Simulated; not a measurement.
# NiS: magnetic states, part 2 of 3

Aim: for NiS, compare magnetic states; the runs are single point and relaxing cell and atoms.

DFT PBEsol+U, scalar-relativistic, plane waves, PAW. The steps go on from the part before.

### Step 5. Relaxing cell and atoms: moments +−

input.yaml reads:

```yaml
crystal:
  lattice:
    - [3.425, 0.0, 0.0]
    - [-1.7125, 2.966137008, 0.0]
    - [0.0, 0.0, 5.34]
  atoms:
    - { symbol: Ni, position: [0.0, 0.0, 0.0], spin: 1.5 }
    - { symbol: Ni, position: [0.0, 0.0, 0.5], spin: -1.5 }
    - { symbol: S, position: [0.3333333333, 0.6666666667, 0.25] }
    - { symbol: S, position: [0.6666666667, 0.3333333333, 0.75] }
magnetization:
  spin_polarized: true
scf:
  occupations: { method: gaussian, width: 0.02 }
output:
  forces: true
  stress: true
  populations: true
  write_density: true
  write_potential: true
  elf: true
  volumetric_format: npy
hamiltonian:
  hubbard: { sites: [{ species: Ni, l: d, u_eff: 2.0 }] }
  xc: pbesol
relax:
  f_tol: 0.01
  cell: { stress_tol: 0.02 }
kpoints:
  mp_grid: { grid: [16, 16, 10] }
```

The run is started by

```sh
$ dft run input.yaml --threads 2 --pin off --max-ram 6144MiB --backend cpu --events-out ev --progress --plain --runs-dir out
```

The program printed:

```text
Warning: RAYON_NUM_THREADS=2 ignored (pool sized by the plan → 2); use --threads N
Ni: projections on atomic orbitals take those of the free atom [Ne] 3s2 3p6 3d8 4s2, of charge +0.00 (hamiltonian.pseudopotentials.projection_atoms); the dataset's partial waves leave at most 1.6e-6 of an orbital's norm unspanned inside its sphere
S: projections on atomic orbitals take those of the free atom [Ne] 3s2 3p4, of charge +0.00 (hamiltonian.pseudopotentials.projection_atoms); the dataset's partial waves leave at most 1.6e-7 of an orbital's norm unspanned inside its sphere
Engine: dft, x86_64-unknown-linux-gnu
Pseudopotentials: kind: paw
Pseudopotential: Ni, paw, valence charge 18, recommended cutoff 420 eV (normal), Ni.paw
Pseudopotential: S, paw, valence charge 6, recommended cutoff 420 eV (normal), S.paw
Functional definition: PBEsol
  exchange = pbesol_x
  correlation = pbesol_c
Crystal: 4 atoms, lattice volume = 54.249 Å³
Basis set: ecut = 420 eV, 1085 PW (Γ), exchange–correlation on 48×48×72 points (8 copies of the dense FFT grid, shifted against one another)
Bands: 31, of which v1, the nominal top of the filled ones, is band 24 counted from 1 (23 counted from 0)
Symmetry: 12 space group operations
Space group: P-3m1 (ITA 164), of the structure as read, at distance tolerance 3.8e-5 Å
Magnetic group: BNS 194.269 (UNI 1499), of the structure as read, at distance tolerance 3.8e-5 Å
k-points: 264 of 2560
Non-local potential: Ni, projectors of the file, l = 0: 3, l = 1: 2, l = 2: 3, l = 3: 1
Non-local potential: S, projectors of the file, l = 0: 2, l = 1: 2, l = 2: 2
PAW form: soft (Blöchl's): semilocal exchange-correlation on the pseudo side does not see the compensation charge
PAW frozen core: Ni, regenerated for the run's functional, and the local potential with it (the file was generated under x = pbe(κ = 0.804, μ = 0.2195149727645171), c = pbe(β = 0.06672455060314922))
PAW frozen core: S, regenerated for the run's functional, and the local potential with it (the file was generated under x = pbe(κ = 0.804, μ = 0.2195149727645171), c = pbe(β = 0.06672455060314922))
PAW one-centre angular grid: Ni, 590 points (default); XC on 64 Gauss nodes
PAW one-centre angular grid: S, 110 points (default); XC on 64 Gauss nodes
Initial density: superposition of atomic densities (chi_scale 0.1, normalization cell)
Starting moments: Σ|m| = 3 μB on 2 of 4 sites
Starting magnetic order: altermagnet, g-wave, bulk spin-momentum locking; spin-degenerate planes through Γ normal to [0 0 1], [1 -1 0], [1 2 0], [2 1 0] of the run's lattice
Initial wavefunctions: pseudopotential atomic-orbital guess
Functional: x = pbesol(κ = 0.804, μ = 0.12345679012345678), c = pbesol(β = 0.046)
SCF iter   1: F=—  HF=-13379.635525 eV  |F-HF|=—  |Δ(HF+E_count)|=         —  Δρ=1.11e-1 (↑1.11e-1 ↓1.11e-1)  dr2=9.90e0  dr2_m=3.28e0  M=0.000 μB ∫|m|=1.187 μB  β_m=0.30  ethr=3.10e-3  ⟨swp⟩=4.9  Hψ=63224  notcnv=0
preconditioner: auto → Kerker (q_TF=auto, 2.673 Å⁻¹)  [metal: Δε(μ)=0.009 eV  Ē_g=9.855 eV  σ=0.020 eV  W_gap=0.23  n_scr=22 (ndim 8)  ℏωp=28.5 eV  f_vac=0.000  D(μ)=2.39/eV (n_scr^D=22)]
spin=Collinear: Kerker preconditioning applied to the charge; magnetization (m = ρ↑ − ρ↓) channel mixes plain (no charge-response kernel on spin).
SCF iter   2: F=—  HF=-13379.127913 eV  |F-HF|=—  |Δ(HF+E_count)|=   5.08e-1  Δρ=4.01e-2 (↑4.01e-2 ↓4.01e-2)  dr2=3.49e-1  dr2_m=5.52e-1  M=0.000 μB ∫|m|=1.749 μB  β_m=0.30  ethr=3.10e-3  ⟨swp⟩=3.0  Hψ=36778  notcnv=0  defer=1170
SCF iter   3: F=—  HF=-13379.214043 eV  |F-HF|=—  |Δ(HF+E_count)|=   8.61e-2  Δρ=3.30e-2 (↑3.30e-2 ↓3.30e-2)  dr2=4.33e-1  dr2_m=4.14e-1  M=-0.000 μB ∫|m|=1.629 μB  β_m=0.30  ethr=7.27e-4  ⟨swp⟩=2.1  Hψ=29677  notcnv=0  defer=1168
SCF iter   4: F=—  HF=-13379.211340 eV  |F-HF|=—  |Δ(HF+E_count)|=   2.70e-3  Δρ=1.58e-2 (↑1.58e-2 ↓1.58e-2)  dr2=1.52e-1  dr2_m=8.21e-2  M=0.000 μB ∫|m|=1.853 μB  β_m=1.00  ethr=7.27e-4  ⟨swp⟩=2.2  Hψ=25293  notcnv=0  defer=1166
SCF iter   5: F=—  HF=-13379.277518 eV  |F-HF|=—  |Δ(HF+E_count)|=   6.62e-2  Δρ=5.88e-3 (↑5.88e-3 ↓5.87e-3)  dr2=5.82e-2  dr2_m=2.29e-3  M=-0.000 μB ∫|m|=1.917 μB  β_m=1.00  ethr=3.17e-4  ⟨swp⟩=2.0  Hψ=22960  notcnv=0  defer=1172
SCF iter   6: F=—  HF=-13379.319469 eV  |F-HF|=—  |Δ(HF+E_count)|=   4.20e-2  Δρ=3.41e-3 (↑3.41e-3 ↓3.39e-3)  dr2=1.23e-2  dr2_m=7.75e-4  M=0.000 μB ∫|m|=1.900 μB  β_m=0.30  ethr=1.21e-4  ⟨swp⟩=2.3  Hψ=26273  notcnv=0  defer=1168
SCF iter   7: F=—  HF=-13379.348215 eV  |F-HF|=—  |Δ(HF+E_count)|=   2.87e-2  Δρ=1.88e-3 (↑1.88e-3 ↓1.82e-3)  dr2=9.75e-4  dr2_m=1.41e-3  M=-0.000 μB ∫|m|=1.949 μB  β_m=1.00  ethr=2.57e-5  ⟨swp⟩=2.0  Hψ=21987  notcnv=0  defer=1168
SCF iter   8: F=—  HF=-13379.365098 eV  |F-HF|=—  |Δ(HF+E_count)|=   1.69e-2  Δρ=1.24e-3 (↑1.08e-3 ↓1.24e-3)  dr2=4.81e-4  dr2_m=4.30e-4  M=0.000 μB ∫|m|=1.969 μB  β_m=1.00  ethr=2.03e-6  ⟨swp⟩=2.0  Hψ=30466  notcnv=0  defer=1168
SCF iter   9: F=—  HF=-13379.374571 eV  |F-HF|=—  |Δ(HF+E_count)|=   9.47e-3  Δρ=1.92e-3 (↑1.92e-3 ↓1.51e-3)  dr2=5.02e-4  dr2_m=1.33e-3  M=-0.000 μB ∫|m|=2.001 μB  β_m=1.00  ethr=1.00e-6  ⟨swp⟩=2.4  Hψ=28653  notcnv=0  defer=1168
SCF iter  10: F=—  HF=-13379.380548 eV  |F-HF|=—  |Δ(HF+E_count)|=   5.98e-3  Δρ=1.89e-3 (↑1.86e-3 ↓1.89e-3)  dr2=2.07e-3  dr2_m=1.19e-3  M=-0.000 μB ∫|m|=2.032 μB  β_m=1.00  ethr=1.00e-6  ⟨swp⟩=2.2  Hψ=27150  notcnv=0  defer=1168
SCF iter  11: F=—  HF=-13379.385130 eV  |F-HF|=—  |Δ(HF+E_count)|=   4.58e-3  Δρ=2.52e-3 (↑2.52e-3 ↓2.50e-3)  dr2=6.84e-3  dr2_m=1.38e-3  M=-0.000 μB ∫|m|=2.066 μB  β_m=1.00  ethr=1.00e-6  ⟨swp⟩=2.0  Hψ=19910  notcnv=0  defer=1168
SCF iter  12: F=—  HF=-13379.387917 eV  |F-HF|=—  |Δ(HF+E_count)|=   2.79e-3  Δρ=2.56e-3 (↑2.53e-3 ↓2.56e-3)  dr2=9.40e-3  dr2_m=8.01e-4  M=-0.000 μB ∫|m|=2.091 μB  β_m=1.00  ethr=1.00e-6  ⟨swp⟩=2.1  Hψ=22561  notcnv=0  defer=1164
SCF iter  13: F=—  HF=-13379.390358 eV  |F-HF|=—  |Δ(HF+E_count)|=   2.44e-3  Δρ=2.71e-3 (↑2.70e-3 ↓2.71e-3)  dr2=1.16e-2  dr2_m=6.25e-4  M=-0.000 μB ∫|m|=2.114 μB  β_m=1.00  ethr=1.00e-6  ⟨swp⟩=1.9  Hψ=18941  notcnv=0  defer=1164
SCF iter  14: F=—  HF=-13379.392927 eV  |F-HF|=—  |Δ(HF+E_count)|=   2.57e-3  Δρ=3.37e-3 (↑3.36e-3 ↓3.37e-3)  dr2=1.87e-2  dr2_m=7.77e-4  M=-0.000 μB ∫|m|=2.139 μB  β_m=1.00  ethr=1.00e-6  ⟨swp⟩=1.8  Hψ=16249  notcnv=0  defer=1164
SCF iter  15: F=—  HF=-13379.394467 eV  |F-HF|=—  |Δ(HF+E_count)|=   1.54e-3  Δρ=3.54e-3 (↑3.54e-3 ↓3.54e-3)  dr2=2.21e-2  dr2_m=5.43e-4  M=0.000 μB ∫|m|=2.160 μB  β_m=0.30  ethr=1.00e-6  ⟨swp⟩=1.1  Hψ=15279  notcnv=0  defer=1164
Mixer restart at iter 15: flushing history
spin-set hold released at iteration 15 (site moments' squared step at or under half its running peak, from the soft ceiling on): the magnetisation degrees of freedom join the quasi-Newton model from the next iteration; the mixer history was flushed
SCF iter  16: F=—  HF=-13379.393666 eV  |F-HF|=—  |Δ(HF+E_count)|=   8.01e-4  Δρ=1.02e-3 (↑1.02e-3 ↓1.02e-3)  dr2=1.44e-3  dr2_m=1.92e-5  M=-0.000 μB ∫|m|=2.148 μB  β_m=0.34  ethr=1.00e-6  ⟨swp⟩=2.4  Hψ=31000  notcnv=0  defer=1164
SCF iter  17: F=—  HF=-13379.394244 eV  |F-HF|=—  |Δ(HF+E_count)|=   5.78e-4  Δρ=1.16e-3 (↑1.14e-3 ↓1.16e-3)  dr2=1.87e-3  dr2_m=2.68e-4  M=0.000 μB ∫|m|=2.161 μB  β_m=0.25  ethr=1.00e-6  ⟨swp⟩=2.0  Hψ=29559  notcnv=0  defer=1164
SCF iter  18: F=—  HF=-13379.394562 eV  |F-HF|=—  |Δ(HF+E_count)|=   3.17e-4  Δρ=7.26e-4 (↑7.26e-4 ↓6.70e-4)  dr2=1.87e-4  dr2_m=1.50e-4  M=-0.000 μB ∫|m|=2.167 μB  β_m=0.69  ethr=1.00e-6  ⟨swp⟩=2.0  Hψ=23954  notcnv=0  defer=1164
SCF iter  19: F=—  HF=-13379.394846 eV  |F-HF|=—  |Δ(HF+E_count)|=   2.85e-4  Δρ=9.96e-4 (↑7.78e-4 ↓9.96e-4)  dr2=1.24e-3  dr2_m=3.40e-5  M=0.001 μB ∫|m|=2.186 μB  β_m=0.44  ethr=3.89e-7  ⟨swp⟩=2.0  Hψ=28954  notcnv=0  defer=1164
SCF iter  20: F=—  HF=-13379.394755 eV  |F-HF|=—  |Δ(HF+E_count)|=   9.10e-5  Δρ=1.59e-4 (↑1.59e-4 ↓3.78e-5)  dr2=8.95e-6  dr2_m=3.59e-6  M=-0.000 μB ∫|m|=2.186 μB  β_m=0.55  ethr=3.89e-7  ⟨swp⟩=2.0  Hψ=22742  notcnv=0  defer=1164
SCF iter  21: F=—  HF=-13379.394757 eV  |F-HF|=—  |Δ(HF+E_count)|=   1.47e-6  Δρ=7.79e-5 (↑7.79e-5 ↓6.77e-5)  dr2=3.22e-6  dr2_m=1.16e-6  M=-0.000 μB ∫|m|=2.187 μB  β_m=0.77  ethr=1.86e-8  ⟨swp⟩=1.7  Hψ=19216  notcnv=0  defer=1164
SCF iter  22: F=—  HF=-13379.394759 eV  |F-HF|=—  |Δ(HF+E_count)|=   1.92e-6  Δρ=4.56e-5 (↑4.10e-5 ↓4.56e-5)  dr2=2.19e-6  dr2_m=1.40e-7  M=0.000 μB ∫|m|=2.189 μB  β_m=0.89  ethr=6.72e-9  ⟨swp⟩=2.0  Hψ=22597  notcnv=0  defer=1164
SCF iter  23: F=-13379.394759 eV  HF=-13379.394759 eV  |F-HF|=1.95e-9  |Δ(HF+E_count)|=   2.63e-7  Δρ=3.56e-6 (↑2.11e-6 ↓3.56e-6)  dr2=1.18e-8  dr2_m=1.20e-9  M=-0.000 μB ∫|m|=2.188 μB  ethr=2.08e-10  ⟨swp⟩=6.4  Hψ=101369  notcnv=0
SCF 1 converged in 23 iterations: F = -13379.394759 eV  dr2 = 1.18e-8
relax step   1: F+E_penalty+E_count = -13379.39475859 eV  Δ(F+E_penalty+E_count) = +0.000e0 eV  max|allowed force component| = 6.973e-6 eV/Å  Δτ_max = 0.0000 Å  P = -3.052 GPa  Ω = 54.249 Å³  (23 SCF iters, dr2 threshold 1.00e-7 eV, accepted)
[... from here on, the SCF cycles and remarks between the steps are left out, and one step in 5 is shown ...]
relax step   2: F+E_penalty+E_count = -13379.41198385 eV  Δ(F+E_penalty+E_count) = -1.723e-2 eV  max|allowed force component| = 1.821e-6 eV/Å  Δτ_max = 0.0000 Å  P = -1.781 GPa  Ω = 53.603 Å³  energy of the carried Pulay correction = +1.519e-4 eV  (8 SCF iters, dr2 threshold 4.00e-7 eV, accepted)
relax step   5: F+E_penalty+E_count = -13379.41877825 eV  Δ(F+E_penalty+E_count) = +3.985e-4 eV  max|allowed force component| = 2.651e-5 eV/Å  Δτ_max = 0.0000 Å  P = +0.002 GPa  Ω = 52.780 Å³  stress off target by 2.82e-3 GPa  SCF on the basis re-selected at this cell (its energy is not comparable with the rows above)  (9 SCF iters)
[... 1 line left out ...]
SCF converged after 9 iterations
Magnetization: 0.0000 μB (24.0000 up, 24.0000 down)
Absolute magnetization: 2.0573 μB (∫|ρ↑−ρ↓|, with the PAW one-centre terms)
Spin contamination: 1.0115 ħ² per cell (⟨S²⟩ above its minimum at these occupations)
Per-site moments (μB) at R_I (Å): [(0.872451983526836, 0.9759761017594167), (-0.8724499607953995, 0.9759749086364258), (-3.092131165880769e-7, 0.9759749086364258), (-3.092131163927339e-7, 0.975974908636426)]
Free energy (F): -13379.418778 eV
Harris-Foulkes:  -13379.418778 eV  (|F-HF|=1.82e-12)
Internal energy: -13379.418729 eV  (E = F + TS)
E sigma→0 (E₀):  -13379.418753 eV
Entropy (-TS):   -0.000050 eV (-0.012 meV/atom)
Fermi energy:    13.306919 eV
--- Per-component energies (eV) ---
  E_band       = -691.554485
  E_kinetic    = 781.636049
  E_local      = -8922.337846  (includes V_loc(G=0)·N_el)
  E_nonlocal   = 1343.861323
  E_hartree    = 3792.890890
  E_xc         = -361.018355
  E_vxc        = -393.284714  (∫ρ·V_xc dr)
  E_hubbard    = 1.553608  (on-site DFT+U / exact-exchange correction)
  E_vhub       = -14.383446  (the Hubbard potential's part of the band-sum identity)
  E_paw        = -4367.501634  (= ΣΔE_a)
  E_vpaw       = -1072.828305  (= ΣTr[D̂ρ^β])
  E_aug_tail   = 0.000804  (compensation charges beyond the density's cutoff)
  E_ewald      = -5649.022044
  E_core_change = 0.518476  (= ΣΔE_core)
  E_smearing   = -0.000050  (= −TS)
  E_closure    = -0.000000  (closes the sum)
  Σ components = -13379.418778   (vs F -13379.418778, Δ=0.00e0)
--- Forces (eV/Å), atoms counted from 1 ---
  atom   1  Ni     0.00000000     0.00000000     0.00000000
  atom   2  Ni     0.00000000     0.00000000     0.00000000
  atom   3  S      0.00000000     0.00000000    -0.00002651
  atom   4  S     -0.00000000    -0.00000000     0.00002651
  max |Σ_I F_I| component: 1.85e-17 eV/Å
--- Stress (GPa, compression-positive) ---
        0.002825      -0.000000      -0.000000
       -0.000000       0.002825       0.000000
        0.000000       0.000000      -0.000859
  P = ⅓ Tr σ = 0.0016 GPa (0.016 kbar)
--- Band table (eV; the first three rows and the last of 528) ---
[... 4 lines left out ...]
Occupation matrices written to <dir>
--- The result so far, ahead of a search for a lower minimum behind the relaxation; the run's own can be another ---
--- Relaxed structure (4 steps of the walk, 4 accepted, 1 SCFs on fresh bases) ---
  F+E_penalty+E_count = -13379.41877825 eV   max|allowed force component| = 2.651e-5 eV/Å   (the final SCF, on the basis selected at the relaxed cell)
  cell:  # Å, volume = 52.7802 Å³
    - [3.427329048193657, 8.712445057021932e-34, -1.2170994914231766e-17]
    - [-1.7136645240968285, 2.9681540228640477, 3.0427487285579414e-18]
    - [-1.897609134060673e-17, -5.4779257218331106e-18, 5.188346419456941]
  atoms:
    - { symbol: Ni, position: [1.6888012900957628e-35, 3.0266417242585043e-35, 4.636507688359277e-69] }
    - { symbol: Ni, position: [3.851859888774472e-34, 0.0, 0.5] }
    - { symbol: S, position: [0.3333333333333333, 0.6666666666666667, 0.25000050845004607] }
    - { symbol: S, position: [0.6666666666666667, 0.3333333333333333, 0.749999491549954] }
--- Löwdin populations: 4 sites ---
  site symbol       q [e]    m [muB]
     0     Ni     17.3548     0.8300
     1     Ni     17.3548    -0.8300
     2      S      6.4339    -0.0000
     3      S      6.4339    -0.0000
  spilling = 0.008806 (of n_electrons = 48.000000)
--- Search for a lower minimum behind the relaxation: the rows below count on from the relaxation's ---
[... 2 lines left out ...]
spin=Collinear: Kerker preconditioning applied to the charge; magnetization (m = ρ↑ − ρ↓) channel mixes plain (no charge-response kernel on spin).
[... 15 lines left out ...]
spin-set hold released at iteration 15 (site moments' squared step at or under half its running peak, from the soft ceiling on): the magnetisation degrees of freedom join the quasi-Newton model from the next iteration; the mixer history was flushed
[... 11 lines left out ...]
SCF 1 converged in 25 iterations: F = -13379.418778 eV  dr2 = 1.72e-9
a single-point calculation of the run's input, under the relaxation's own `scf.mixing.negative_modes` where the relaxation goes by `scf.lower_state_search: light` itself or types `scf.max_iter`, was made at the relaxed geometry, from the atoms, in 25 SCF iterations in all. It converged +0.0 meV from the relaxation's final energy, with moments (0.87, -0.87, 0.00, 0.00 Bohr magnetons, atom by atom), which does not count as lower, and the relaxation's result stands. No further magnetic order was relaxed to its end, and one can end lower (see `relax.adjacent_minimum`).
SCF converged after 9 iterations
Magnetization: 0.0000 μB (24.0000 up, 24.0000 down)
Absolute magnetization: 2.0573 μB (∫|ρ↑−ρ↓|, with the PAW one-centre terms)
Spin contamination: 1.0115 ħ² per cell (⟨S²⟩ above its minimum at these occupations)
Per-site moments (μB) at R_I (Å): [(0.872451983526836, 0.9759761017594167), (-0.8724499607953995, 0.9759749086364258), (-3.092131165880769e-7, 0.9759749086364258), (-3.092131163927339e-7, 0.975974908636426)]
Free energy (F): -13379.418778 eV
Harris-Foulkes:  -13379.418778 eV  (|F-HF|=1.82e-12)
Internal energy: -13379.418729 eV  (E = F + TS)
E sigma→0 (E₀):  -13379.418753 eV
Entropy (-TS):   -0.000050 eV (-0.012 meV/atom)
Fermi energy:    13.306919 eV
--- Per-component energies (eV) ---
  E_band       = -691.554485
  E_kinetic    = 781.636049
  E_local      = -8922.337846  (includes V_loc(G=0)·N_el)
  E_nonlocal   = 1343.861323
  E_hartree    = 3792.890890
  E_xc         = -361.018355
  E_vxc        = -393.284714  (∫ρ·V_xc dr)
  E_hubbard    = 1.553608  (on-site DFT+U / exact-exchange correction)
  E_vhub       = -14.383446  (the Hubbard potential's part of the band-sum identity)
  E_paw        = -4367.501634  (= ΣΔE_a)
  E_vpaw       = -1072.828305  (= ΣTr[D̂ρ^β])
  E_aug_tail   = 0.000804  (compensation charges beyond the density's cutoff)
  E_ewald      = -5649.022044
  E_core_change = 0.518476  (= ΣΔE_core)
  E_smearing   = -0.000050  (= −TS)
  E_closure    = -0.000000  (closes the sum)
  Σ components = -13379.418778   (vs F -13379.418778, Δ=0.00e0)
--- Forces (eV/Å), atoms counted from 1 ---
  atom   1  Ni     0.00000000     0.00000000     0.00000000
  atom   2  Ni     0.00000000     0.00000000     0.00000000
  atom   3  S      0.00000000     0.00000000    -0.00002651
  atom   4  S     -0.00000000    -0.00000000     0.00002651
  max |Σ_I F_I| component: 1.85e-17 eV/Å
--- Stress (GPa, compression-positive) ---
        0.002825      -0.000000      -0.000000
       -0.000000       0.002825       0.000000
        0.000000       0.000000      -0.000859
  P = ⅓ Tr σ = 0.0016 GPa (0.016 kbar)
--- Band table (eV; the first three rows and the last of 528) ---
[... 4 lines left out ...]
--- Relaxed structure (4 steps of the walk, 4 accepted, 1 SCFs on fresh bases) ---
  F+E_penalty+E_count = -13379.41877825 eV   max|allowed force component| = 2.651e-5 eV/Å   (the final SCF, on the basis selected at the relaxed cell)
  cell:  # Å, volume = 52.7802 Å³
    - [3.427329048193657, 8.712445057021932e-34, -1.2170994914231766e-17]
    - [-1.7136645240968285, 2.9681540228640477, 3.0427487285579414e-18]
    - [-1.897609134060673e-17, -5.4779257218331106e-18, 5.188346419456941]
  atoms:
    - { symbol: Ni, position: [1.6888012900957628e-35, 3.0266417242585043e-35, 4.636507688359277e-69] }
    - { symbol: Ni, position: [3.851859888774472e-34, 0.0, 0.5] }
    - { symbol: S, position: [0.3333333333333333, 0.6666666666666667, 0.25000050845004607] }
    - { symbol: S, position: [0.6666666666666667, 0.3333333333333333, 0.749999491549954] }
--- Löwdin populations: 4 sites ---
  site symbol       q [e]    m [muB]
     0     Ni     17.3548     0.8300
     1     Ni     17.3548    -0.8300
     2      S      6.4339    -0.0000
     3      S      6.4339    -0.0000
  spilling = 0.008806 (of n_electrons = 48.000000)
```

It took 3.6 min on 2 threads of Intel Xeon Platinum 8375C at 2.90GHz (Ice Lake), shared host; peak memory 1.2 GiB.

The steps of the relaxation:

| step | energy from step 1 (eV/cell) | largest force component (eV/Å) | pressure (GPa) | volume (Å³) |
| --- | --- | --- | --- | --- |
| 1 | 0.0000 | 0.0000 | -3.05 | 54.25 |
| 2 | -0.0172 | 0.0000 | -1.78 | 53.60 |
| 3 | -0.0244 | 0.0000 | 0.15 | 52.71 |
| 4 | -0.0244 | 0.0000 | -0.01 | 52.78 |
| 5 | -0.0240 | 0.0000 | 0.00 | 52.78 |
| 5 | -0.0240 | 0.0000 | 0.00 | 52.78 |

Step 1 is the start. Step 5 repeats the geometry before it on a plane-wave basis chosen anew for that cell, so its energy need not be comparable with the rows above.

|  | before | after | change |
| --- | --- | --- | --- |
| a (Å) | 3.425 | 3.427 | +0.1 % |
| b (Å) | 3.425 | 3.427 | +0.1 % |
| c (Å) | 5.340 | 5.188 | -2.8 % |
| volume (Å³/atom) | 13.56 | 13.20 | -2.7 % |
| shortest distance (Å) | 2.386 | 2.366 | -0.8 % |
| space group (0.01 Å) | P6_3/mmc | P6_3/mmc | same |

By site:

```
atom  moment in the atom's sphere (μB)  Löwdin electrons
 Ni1                              0.87             17.35
 Ni2                             -0.87             17.35
  S3                              0.00              6.43
  S4                              0.00              6.43
```

The Löwdin counts miss 0.42 of the 48 electrons, which the atomic orbitals do not span, so they are no charges.

Density in a lattice plane of the grid's cell (edges 3.43 and 5.19 Å, at 0.000 of the third edge), which holds Ni.

Values in e/Å³, 12 rows by 8 columns:
```
13.73  4.04  0.51  0.24  0.22  0.24  0.51  4.04
 0.84  0.49  0.31  0.34  0.37  0.34  0.31  0.49
 0.27  0.26  0.29  0.39  0.46  0.39  0.29  0.26
 0.84  0.49  0.31  0.34  0.37  0.34  0.31  0.49
13.73  4.04  0.51  0.24  0.22  0.24  0.51  4.04
60.75 14.19  0.88  0.21  0.16  0.21  0.88 14.19
13.73  4.04  0.51  0.24  0.22  0.24  0.51  4.04
 0.84  0.49  0.31  0.34  0.37  0.34  0.31  0.49
 0.27  0.26  0.29  0.39  0.46  0.39  0.29  0.26
 0.84  0.49  0.31  0.34  0.37  0.34  0.31  0.49
13.73  4.04  0.51  0.24  0.22  0.24  0.51  4.04
60.75 14.19  0.88  0.21  0.16  0.21  0.88 14.19
```
Columns run along the first of these edges and rows up along the second, over one cell in 8 and 12 even steps from the bottom left corner. Atoms in the plane (fractional): Ni at (0.00, 0.00), Ni at (0.00, 0.50).

ELF in the same plane.

Values, 12 rows by 8 columns:
```
0.45 0.29 0.16 0.27 0.33 0.27 0.16 0.29
0.22 0.16 0.27 0.56 0.64 0.56 0.27 0.16
0.17 0.20 0.40 0.65 0.69 0.65 0.40 0.20
0.22 0.16 0.27 0.56 0.64 0.56 0.27 0.16
0.45 0.29 0.16 0.27 0.33 0.27 0.16 0.29
0.73 0.44 0.20 0.14 0.13 0.14 0.20 0.44
0.45 0.29 0.16 0.27 0.33 0.27 0.16 0.29
0.22 0.16 0.27 0.56 0.64 0.56 0.27 0.16
0.17 0.20 0.40 0.65 0.69 0.65 0.40 0.20
0.22 0.16 0.27 0.56 0.64 0.56 0.27 0.16
0.45 0.29 0.16 0.27 0.33 0.27 0.16 0.29
0.73 0.44 0.20 0.14 0.13 0.14 0.20 0.44
```
Columns run along the first of these edges and rows up along the second, over one cell in 8 and 12 even steps from the bottom left corner. Atoms in the plane (fractional): Ni at (0.00, 0.00), Ni at (0.00, 0.50).

Both are smooth fields of the valence electrons: close to the nuclei they are not physical.

Spin density (up less down) in a lattice plane of the grid's cell (edges 3.43 and 5.19 Å, at 0.000 of the third edge), which holds Ni.

Ten even steps from ' ' (-3.74 e/Å³) to '@' (3.74 e/Å³):
```
##**++++++==============++++++**
++++++++++==============++++++++
==++++++==================++++++
================================
++++++++++====++++++++++++++++++
++++++++++++++++++++++++++++++++
++======++++++++++++++++++======
==========++++++++++++++========
::--======++++++++++++++======--
  ..======++++++++++++++======..
::--======++++++++++++++======--
==========++++++++++++++========
++======++++++++++++++++++======
++++++++++++++++++++++++++++++++
++++++++++++++++++++====++++++++
================================
==++++++==================++++++
++++++++++==============++++++++
##**++++++==============++++++**
@@%%++++++==============++++++%%
```
Columns run along the first of these edges and rows up along the second, over one cell in 16 and 20 even steps from the bottom left corner. Atoms in the plane (fractional): Ni at (0.00, 0.00), Ni at (0.00, 0.50).

Outside the cores ELF peaks at 0.86 on the S–Ni line, 0.8 Å from S; 0.86 in the shell around S, 0.7 Å from S.

(Continued in part 3 of 3.)
